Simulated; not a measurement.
# YC2: structure types compared, part 3 of 3

2 trial structures of YC2 are relaxed, then compared.

DFT PBE, scalar-relativistic, plane waves, PAW. The steps go on from the part before.

### 9 The relaxation (candidate B)

input.yaml reads:

```yaml
crystal:
  lattice:
    - [-1.8392696215, 1.8392696215, 3.0940332613]
    - [1.8392696215, -1.8392696215, 3.0940332613]
    - [1.8392696215, 1.8392696215, -3.0940332613]
  atoms:
    - { symbol: "Y", position: [0.0, 0.0, 0.0] }
    - { symbol: C, position: [0.3948978229, 0.3948978229, 0.0] }
    - { symbol: C, position: [0.6051021771, 0.6051021771, 0.0] }
basis:
  ecutwfc: 420
kpoints:
  mp_grid: { grid: [18, 18, 18] }
hamiltonian:
  xc: pbe
scf:
  occupations: { method: gaussian, width: 0.1 }
output:
  forces: true
  stress: true
  eigenvalues: true
  write_density: true
  write_potential: true
  elf: true
  volumetric_format: npy
relax:
  adjacent_minimum: "off"
  f_tol: 0.01
  max_steps: 80
  cell: { stress_tol: 0.05 }
```

Started as:

```
$ dft run input.yaml --threads 1 --pin off --max-ram 2560MiB --backend cpu --events-out ev --progress --plain --runs-dir out
```

Output:

```text
Warning: RAYON_NUM_THREADS=1 ignored (pool sized by the plan → 1); use --threads N
Engine: dft, aarch64-unknown-linux-gnu
Pseudopotentials: kind: paw
Pseudopotential: Y, paw, valence charge 11, recommended cutoff 420 eV (normal), Y.paw
Pseudopotential: C, paw, valence charge 4, recommended cutoff 420 eV (normal), C.paw
Functional definition: PBE
  parameter kappa = 0.804
  parameter beta = 0.06672455060314922
  exchange = pbe_x(kappa = kappa, mu = beta*pi^2/3)
  correlation = pbe_c(beta = beta)
Crystal: 3 atoms, lattice volume = 41.867 Å³
Basis set: ecut = 420 eV, 815 PW (Γ), exchange–correlation on 60×60×60 points (8 copies of the dense FFT grid, shifted against one another)
Bands: 14, of which v1, the nominal top of the filled ones, is band 10 counted from 1 (9 counted from 0)
Symmetry: 16 space group operations
Space group: I4/mmm (ITA 139), of the structure as read, at distance tolerance 3.5e-5 Å
k-points: 480 of 5832
Non-local potential: Y, projectors of the file, l = 0: 3, l = 1: 2, l = 2: 2, l = 3: 1
Non-local potential: C, projectors of the file, l = 0: 2, l = 1: 2, l = 2: 1
PAW form: soft (Blöchl's): semilocal exchange-correlation on the pseudo side does not see the compensation charge
PAW one-centre angular grid: Y, 590 points (default); XC on 64 Gauss nodes
PAW one-centre angular grid: C, 110 points (default); XC on 64 Gauss nodes
Initial density: superposition of atomic densities (neutral atoms: chi_scale 0, normalization atom), corrected by the library's trained network
Initial wavefunctions: pseudopotential atomic-orbital guess
Functional: x = pbe(κ = 0.804, μ = 0.2195149727645171), c = pbe(β = 0.06672455060314922)
SCF iter   1: F=—  HF=-4351.194046 eV  |F-HF|=—  |Δ(HF+E_count)|=         —  Δρ=1.25e-3  dr2=3.26e-4  ethr=1.77e-3  ⟨swp⟩=5.3  Hψ=33551  notcnv=0
preconditioner: auto → Kerker (q_TF=auto, 2.392 Å⁻¹)  [metal: Δε(μ)=0.007 eV  Ē_g=15.435 eV  σ=0.100 eV  W_gap=0.04  n_scr=10 (ndim 8)  ℏωp=23.7 eV  f_vac=0.000  D(μ)=0.89/eV (n_scr^D=0)]
SCF iter   2: F=—  HF=-4351.195552 eV  |F-HF|=—  |Δ(HF+E_count)|=   1.51e-3  Δρ=7.13e-4  dr2=9.79e-5  ethr=1.72e-6  ⟨swp⟩=2.2  Hψ=15216  notcnv=0
SCF iter   3: F=—  HF=-4351.196198 eV  |F-HF|=—  |Δ(HF+E_count)|=   6.46e-4  Δρ=1.59e-4  dr2=7.18e-6  ethr=5.15e-7  ⟨swp⟩=2.0  Hψ=9239  notcnv=0
SCF iter   4: F=—  HF=-4351.196206 eV  |F-HF|=—  |Δ(HF+E_count)|=   8.50e-6  Δρ=5.42e-5  dr2=9.93e-7  ethr=3.78e-8  ⟨swp⟩=2.0  Hψ=8790  notcnv=0
iter 5 did not close the SCF: its close was put off for the readings that it lacked (scf_convergence_deferred on its scf_iter line)
SCF iter   5: F=-4351.196207 eV  HF=-4351.196207 eV  |F-HF|=1.60e-8  |Δ(HF+E_count)|=   9.11e-7  Δρ=8.61e-6  dr2=3.02e-8  ethr=5.23e-9  ⟨swp⟩=2.0  Hψ=10598  notcnv=0
SCF iter   6: F=-4351.196207 eV  HF=-4351.196207 eV  |F-HF|=1.21e-9  |Δ(HF+E_count)|=   1.94e-8  Δρ=2.60e-6  dr2=3.72e-9  ethr=1.59e-10  ⟨swp⟩=6.9  Hψ=38896  notcnv=0
SCF 1 converged in 6 iterations: F = -4351.196207 eV  dr2 = 3.72e-9
relax step   1: F+E_penalty+E_count = -4351.19620722 eV  Δ(F+E_penalty+E_count) = +0.000e0 eV  max|allowed force component| = 2.689e-2 eV/Å  Δτ_max = 0.0000 Å  P = +0.043 GPa  Ω = 41.867 Å³  (6 SCF iters, dr2 threshold 1.00e-7 eV, accepted)
Crystal: 3 atoms, lattice volume = 41.897 Å³
Initial density: handed on by an earlier stage of this run
Initial wavefunctions: those handed on with the density
iter 1 solved again at ethr=1.21e-7 eV; its pass at ethr=3.10e-3 eV (dr2=2.29e-5 eV) is discarded
SCF iter   1: F=—  HF=-4351.196192 eV  |F-HF|=—  |Δ(HF+E_count)|=         —  Δρ=2.61e-4  dr2=3.13e-5  ethr=1.21e-7  ⟨swp⟩=2.2  Hψ=45733  notcnv=0
preconditioner: auto → Kerker (q_TF=auto, 2.391 Å⁻¹)  [metal: Δε(μ)=0.004 eV  Ē_g=15.434 eV  σ=0.100 eV  W_gap=0.02  n_scr=10 (ndim 8)  ℏωp=23.7 eV  f_vac=0.000  D(μ)=0.89/eV (n_scr^D=0)]
SCF iter   2: F=—  HF=-4351.196185 eV  |F-HF|=—  |Δ(HF+E_count)|=   7.01e-6  Δρ=1.52e-4  dr2=1.18e-5  ethr=1.21e-7  ⟨swp⟩=1.7  Hψ=7528  notcnv=0
SCF iter   3: F=—  HF=-4351.196180 eV  |F-HF|=—  |Δ(HF+E_count)|=   4.48e-6  Δρ=2.28e-5  dr2=2.86e-7  ethr=6.20e-8  ⟨swp⟩=2.1  Hψ=9023  notcnv=0
SCF iter   4: F=-4351.196180 eV  HF=-4351.196180 eV  |F-HF|=1.73e-10  |Δ(HF+E_count)|=   3.72e-8  Δρ=7.15e-6  dr2=1.54e-8  ethr=5.80e-10  ⟨swp⟩=9.1  Hψ=41285  notcnv=0
SCF 2 converged in 4 iterations: F = -4351.196180 eV  dr2 = 1.54e-8
relax step   2: F+E_penalty+E_count = -4351.19618029 eV  Δ(F+E_penalty+E_count) = +2.693e-5 eV  max|allowed force component| = 4.297e-3 eV/Å  Δτ_max = 0.0010 Å  P = -0.083 GPa  Ω = 41.897 Å³  energy of the carried Pulay correction = -4.203e-5 eV  (4 SCF iters, dr2 threshold 1.10e-7 eV, accepted)
Crystal: 3 atoms, lattice volume = 41.877 Å³
iter 1 solved again at ethr=2.15e-8 eV; its pass at ethr=3.10e-3 eV (dr2=4.08e-6 eV) is discarded
SCF iter   1: F=—  HF=-4351.196233 eV  |F-HF|=—  |Δ(HF+E_count)|=         —  Δρ=1.18e-4  dr2=5.79e-6  ethr=2.15e-8  ⟨swp⟩=2.2  Hψ=45747  notcnv=0
preconditioner: auto → Kerker (q_TF=auto, 2.392 Å⁻¹)  [metal: Δε(μ)=0.001 eV  Ē_g=15.435 eV  σ=0.100 eV  W_gap=0.00  n_scr=10 (ndim 8)  ℏωp=23.7 eV  f_vac=0.000  D(μ)=0.89/eV (n_scr^D=0)]
SCF iter   2: F=—  HF=-4351.196231 eV  |F-HF|=—  |Δ(HF+E_count)|=   1.34e-6  Δρ=6.83e-5  dr2=2.14e-6  ethr=2.15e-8  ⟨swp⟩=1.8  Hψ=7915  notcnv=0
SCF iter   3: F=-4351.196231 eV  HF=-4351.196231 eV  |F-HF|=1.24e-8  |Δ(HF+E_count)|=   7.92e-7  Δρ=1.00e-5  dr2=5.74e-8  ethr=9.00e-10  ⟨swp⟩=6.9  Hψ=41278  notcnv=0
SCF 3 converged in 3 iterations: F = -4351.196231 eV  dr2 = 5.74e-8
relax step   3: F+E_penalty+E_count = -4351.19623066 eV  Δ(F+E_penalty+E_count) = -5.036e-5 eV  max|allowed force component| = 1.838e-3 eV/Å  Δτ_max = 0.0004 Å  P = -0.001 GPa  Ω = 41.877 Å³  energy of the carried Pulay correction = -1.434e-5 eV  (3 SCF iters, dr2 threshold 1.71e-7 eV, accepted)
Initial wavefunctions: pseudopotential atomic-orbital guess (no wavefunctions were taken with the density)
iter 1 solved again at ethr=1.72e-7 eV; its pass at ethr=3.10e-3 eV (dr2=3.27e-5 eV) is discarded
SCF iter   1: F=—  HF=-4351.196236 eV  |F-HF|=—  |Δ(HF+E_count)|=         —  Δρ=1.05e-5  dr2=5.92e-8  ethr=1.72e-7  ⟨swp⟩=3.8  Hψ=53364  notcnv=0
preconditioner: auto → Kerker (q_TF=auto, 2.392 Å⁻¹)  [metal: Δε(μ)=0.001 eV  Ē_g=15.435 eV  σ=0.100 eV  W_gap=0.01  n_scr=10 (ndim 8)  ℏωp=23.7 eV  f_vac=0.000  D(μ)=0.89/eV (n_scr^D=0)]
SCF iter   2: F=—  HF=-4351.196236 eV  |F-HF|=—  |Δ(HF+E_count)|=   1.58e-7  Δρ=7.20e-6  dr2=2.77e-8  ethr=3.12e-10  ⟨swp⟩=2.1  Hψ=9782  notcnv=0
SCF iter   3: F=—  HF=-4351.196236 eV  |F-HF|=—  |Δ(HF+E_count)|=  9.16e-10  Δρ=1.23e-6  dr2=5.29e-10  ethr=1.46e-10  ⟨swp⟩=2.6  Hψ=10532  notcnv=0
SCF iter   4: F=—  HF=-4351.196236 eV  |F-HF|=—  |Δ(HF+E_count)|=  4.91e-11  Δρ=6.24e-7  dr2=1.01e-10  ethr=2.78e-12  ⟨swp⟩=2.4  Hψ=10786  notcnv=0
SCF iter   5: F=-4351.196236 eV  HF=-4351.196236 eV  |F-HF|=1.82e-12  |Δ(HF+E_count)|=  4.27e-11  Δρ=1.00e-7  dr2=4.22e-12  ethr=1.00e-12  ⟨swp⟩=6.0  Hψ=28891  notcnv=0
SCF 4 converged in 5 iterations: F = -4351.196236 eV  dr2 = 4.22e-12
relax step   4: F+E_penalty+E_count = -4351.19623639 eV  Δ(F+E_penalty+E_count) = -5.736e-6 eV  max|allowed force component| = 1.923e-3 eV/Å  Δτ_max = 0.0000 Å  P = -0.000 GPa  Ω = 41.877 Å³  stress off target by 2.45e-2 GPa  SCF on the basis re-selected at this cell (its energy is not comparable with the rows above)  (5 SCF iters)
basis re-selected at this cell: Δ(F+E_penalty+E_count) = -5.736e-6 eV, ΔP = +0.000 GPa vs the last step (what re-selecting the basis moved, of the pressure what is left beyond the Pulay correction that the steps carried, after the strain that the cell walked since its last selection, with what the two solves' SCF thresholds leave and, on support functions, any second-order correction that the steps lacked; it is no measure of the basis error at this ecutwfc). This SCF's stress stands 2.45e-2 GPa from its target on what of the cell is left free (relax.cell.stress_tol is 5.00e-2 GPa) and its largest allowed force component is 1.92e-3 eV/Å (relax.f_tol is 1.00e-2 eV/Å): within both
SCF converged after 5 iterations
Free energy (F): -4351.196236 eV
Harris-Foulkes:  -4351.196236 eV  (|F-HF|=1.82e-12)
Internal energy: -4351.191793 eV  (E = F + TS)
E sigma→0 (E₀):  -4351.194015 eV
Entropy (-TS):   -0.004443 eV (-1.481 meV/atom)
Fermi energy:    10.919106 eV
--- Per-component energies (eV) ---
  E_band       = -84.929667
  E_kinetic    = 480.684426
  E_local      = -713.505720  (includes V_loc(G=0)·N_el)
  E_nonlocal   = 104.933169
  E_hartree    = 213.415614
  E_xc         = -269.801433
  E_vxc        = -318.523400  (∫ρ·V_xc dr)
  E_paw        = -3022.903684  (= ΣΔE_a)
  E_vpaw       = -65.349416  (= ΣTr[D̂ρ^β])
  E_aug_tail   = 0.000018  (compensation charges beyond the density's cutoff)
  E_ewald      = -1144.014183
  E_smearing   = -0.004443  (= −TS)
  E_closure    = -0.000000  (closes the sum)
  Σ components = -4351.196236   (vs F -4351.196236, Δ=0.00e0)
--- Forces (eV/Å), atoms counted from 1 ---
  atom   1  Y     -0.00000000     0.00000000     0.00000000
  atom   2  C     -0.00000000    -0.00000000     0.00192298
  atom   3  C     -0.00000000    -0.00000000    -0.00192298
  max |Σ_I F_I| component: 2.78e-17 eV/Å
--- Stress (GPa, compression-positive) ---
        0.011534       0.000000      -0.000000
        0.000000       0.011534      -0.000000
        0.000000       0.000000      -0.024522
  P = ⅓ Tr σ = -0.0005 GPa (-0.005 kbar)
--- Band table (eV; the first three rows and the last of 480) ---
  k-point 0: bands = ["-31.7600", "-11.7356", "-11.7356", "-11.5414", "-4.6708", "5.1381", "6.0402", "7.6274", "7.6274", "10.3909", "10.3909", "11.3648", "13.3804", "13.8398"]
  k-point 1: bands = ["-31.7586", "-11.7525", "-11.7424", "-11.5439", "-4.6267", "5.1437", "5.9769", "7.4196", "7.5748", "10.2863", "10.5738", "11.5321", "13.5279", "14.1054"]
  k-point 2: bands = ["-31.7544", "-11.7983", "-11.7618", "-11.5513", "-4.5094", "5.1425", "5.8209", "6.9821", "7.4484", "10.0067", "11.0837", "11.9938", "13.7100", "14.9769"]
  k-point 479: bands = ["-31.7376", "-11.8442", "-11.8022", "-11.8022", "-4.3188", "3.6977", "6.9380", "6.9380", "8.1170", "10.0903", "14.4663", "14.8445", "14.8445", "14.9676"]
--- Relaxed structure (3 steps of the walk, 3 accepted, 1 SCFs on fresh bases) ---
  F+E_penalty+E_count = -4351.19623639 eV   max|allowed force component| = 1.923e-3 eV/Å   (the final SCF, on the basis selected at the relaxed cell)
  cell:  # Å, volume = 41.8775 Å³
    - [-1.8388312119238301, 1.8388312119238301, 3.0962534809786866]
    - [1.8388312119238301, -1.8388312119238301, 3.0962534809786866]
    - [1.8388312119238301, 1.8388312119238301, -3.0962534809786866]
  atoms:
    - { symbol: Y, position: [5.8402850525592914e-21, 5.840285052559279e-21, -5.52190449534077e-35] }
    - { symbol: C, position: [0.39499210136285723, 0.39499210136285723, -7.377419590911069e-34] }
    - { symbol: C, position: [0.6050078986371429, 0.6050078986371429, -8.402277871550165e-34] }
```

Wall time 56 s (1 thread of Arm Neoverse V2, shared host); peak memory 0.55 GiB.

Step by step:

```csv
step,E - E(step 1) (eV/cell),largest force component (eV/Å),pressure (GPa),volume (Å³)
1,0.0000,0.0269,0.04,41.87
2,0.0000,0.0043,-0.08,41.90
3,0.0000,0.0018,0.00,41.88
4,0.0000,0.0019,0.00,41.88
```

Step 1 is the start. Step 4 repeats the geometry before it on a plane-wave basis chosen anew for that cell, so its energy need not be comparable with the rows above.

Lengths and angles in the start's conventional setting:

|  | before | after | change |
| --- | --- | --- | --- |
| a (Å) | 3.679 | 3.678 | 0.0 % |
| b (Å) | 3.679 | 3.678 | 0.0 % |
| c (Å) | 6.188 | 6.193 | +0.1 % |
| volume (Å³/atom) | 13.96 | 13.96 | 0.0 % |
| shortest distance (Å) | 1.301 | 1.301 | 0.0 % |
| space group (0.01 Å) | I4/mmm | I4/mmm | same |

The run keeps the 16 symmetry operations of the start, so it could not have lowered the symmetry.

Axes a, b and c in the maps are those of this run's conventional cell (a, b, c = 3.678, 3.678, 6.193 Å).

Density in a lattice plane of the grid's cell (edges 3.68 and 6.19 Å, at 0.000 of the third edge), which holds Y and C.

Values in e/Å³, 12 rows by 8 columns:
```
3.08 2.01 0.39 0.09 0.07 0.09 0.39 2.00
0.58 0.35 0.12 0.07 0.06 0.07 0.12 0.35
0.58 0.39 0.16 0.07 0.05 0.07 0.16 0.39
1.91 1.12 0.32 0.10 0.06 0.10 0.32 1.12
1.95 1.31 0.40 0.12 0.07 0.12 0.40 1.31
2.51 1.34 0.38 0.12 0.07 0.12 0.38 1.34
1.95 1.31 0.40 0.12 0.07 0.12 0.40 1.31
1.91 1.12 0.32 0.10 0.06 0.10 0.32 1.12
0.58 0.39 0.16 0.07 0.05 0.07 0.16 0.39
0.58 0.35 0.12 0.07 0.06 0.07 0.12 0.35
3.08 2.00 0.39 0.09 0.07 0.09 0.39 2.01
3.09 3.33 0.77 0.11 0.07 0.11 0.77 3.33
```
Columns run along the first of these edges and rows up along the second, over one cell in 8 and 12 even steps from the bottom left corner. Atoms in the plane (fractional): Y at (0.00, 0.00), C at (0.00, 0.39), C at (0.00, 0.61).

ELF in the same plane.

Ten even steps from ' ' (0.04) to '@' (0.91):
```
##%%@@%%--          --%%@@%%
@@@@%%++..          ..++%%@@
++==::..              ..::==
::::....              ....::
@@%%%%**--..      ..--++##%%
@@@@@@%%**::      ::**%%@@@@
++**%%%%##--..  ..--##%%%%**
  ::**##**--..  ..--**##**::
++**####++--      --++####**
@@@@%%##++::      ::++##%%@@
++**####++--      --++####**
  ::**##**--..  ..--**##**::
++**%%%%##--..  ..--##%%%%**
@@@@@@%%**::      ::**%%@@@@
@@%%##++--..      ..--**%%%%
::::....              ....::
++==::..              ..::==
@@@@%%++..          ..++%%@@
##%%@@%%--          --%%@@%%
--**@@%%==          ==%%@@**
```
Columns run along the first of these edges and rows up along the second, over one cell in 14 and 20 even steps from the bottom left corner. Atoms in the plane (fractional): Y at (0.00, 0.00), C at (0.00, 0.39), C at (0.00, 0.61).

Both are smooth fields of the valence electrons: close to the nuclei they are not physical.

The highest ELF values outside the cores: 0.93 in the shell around C, 0.7 Å from C; 0.90 on the C–C line, 0.7 Å from C.

### 10 Changed: xc_grid 3

input.yaml reads:

```yaml
crystal:
  lattice:
    - [-1.8388312119, 1.8388312119, 3.096253481]
    - [1.8388312119, -1.8388312119, 3.096253481]
    - [1.8388312119, 1.8388312119, -3.096253481]
  atoms:
    - { symbol: "Y", position: [0.0, 0.0, 0.0] }
    - { symbol: C, position: [0.3949921014, 0.3949921014, 0.0] }
    - { symbol: C, position: [0.6050078986, 0.6050078986, 0.0] }
basis:
  ecutwfc: 420
  xc_grid: 3
kpoints:
  mp_grid: { grid: [18, 18, 18] }
hamiltonian:
  xc: pbe
scf:
  occupations: { method: gaussian, width: 0.1 }
output:
  forces: true
  eigenvalues: true
  stress: true
```

Started as:

```
$ dft run input.yaml --threads 1 --pin off --max-ram 2560MiB --backend cpu --events-out ev --progress --plain --runs-dir out
```

Output, cut to the lines that bear on the results:

```text
Warning: RAYON_NUM_THREADS=1 ignored (pool sized by the plan → 1); use --threads N
[...]
[... 4 set-up lines as earlier in the session ...]
[...]
Crystal: 3 atoms, lattice volume = 41.877 Å³
[...]
  atom   3  C     -0.00000000    -0.00000000    -0.00191824
[...]
--- Stress (GPa, compression-positive) ---
        0.011421       0.000000       0.000000
        0.000000       0.011421       0.000000
        0.000000      -0.000000      -0.024341
  P = ⅓ Tr σ = -0.0005 GPa (-0.005 kbar)
--- Band table (eV; the first three rows and the last of 480) ---
  k-point 0: bands = ["-31.7601", "-11.7357", "-11.7357", "-11.5415", "-4.6708", "5.1381", "6.0402", "7.6274", "7.6274", "10.3909", "10.3909", "11.3648", "13.3803", "13.8397"]
[...]
```

Run time: 13 s. Hardware: 1 thread of Arm Neoverse V2, shared host; peak memory 0.53 GiB.

```
    run     ending  energy change  pressure (GPa)  gap (eV)  force (eV/Å)  cycles  time
 step 9  converged              0             0.0      0.00          0.00       -  56 s
variant  converged   0.0 meV/atom             0.0      0.00          0.00       6  13 s
```

Changing the numerical grids leaves the energy as it was (0.0 meV/atom).

### 11 Ranking

This closing draws on all 3 parts. Changes of volume or cell count from the first structure of part 1.

Formation energies count from the elements, computed with the same settings in runs not shown here.

| candidate | start | space group at the end | atoms | volume (Å³/atom) | energy above the lowest (meV/atom) | gap on the mesh (eV) | formation energy (eV/atom) |
| --- | --- | --- | --- | --- | --- | --- | --- |
| B | VNi2 type (Immm, No. 71) | I4/mmm | 3 | 13.96 | 0.0 | 0.00 | -0.212 |
| A | structure listed in a database for this formula (I4/mmm, No. 139) | I4/mmm | 3 | 13.96 | 0.0 | 0.00 | -0.212 |

B and A end within 0.1 meV/atom of each other in the same space group, most likely the same structure. The ranking holds among these candidates alone. Candidate B ended in another space group than at the start: Immm to I4/mmm. With -0.21 eV/atom the lowest lies under the elements, which doesn't yet make it stable against other compounds of them.
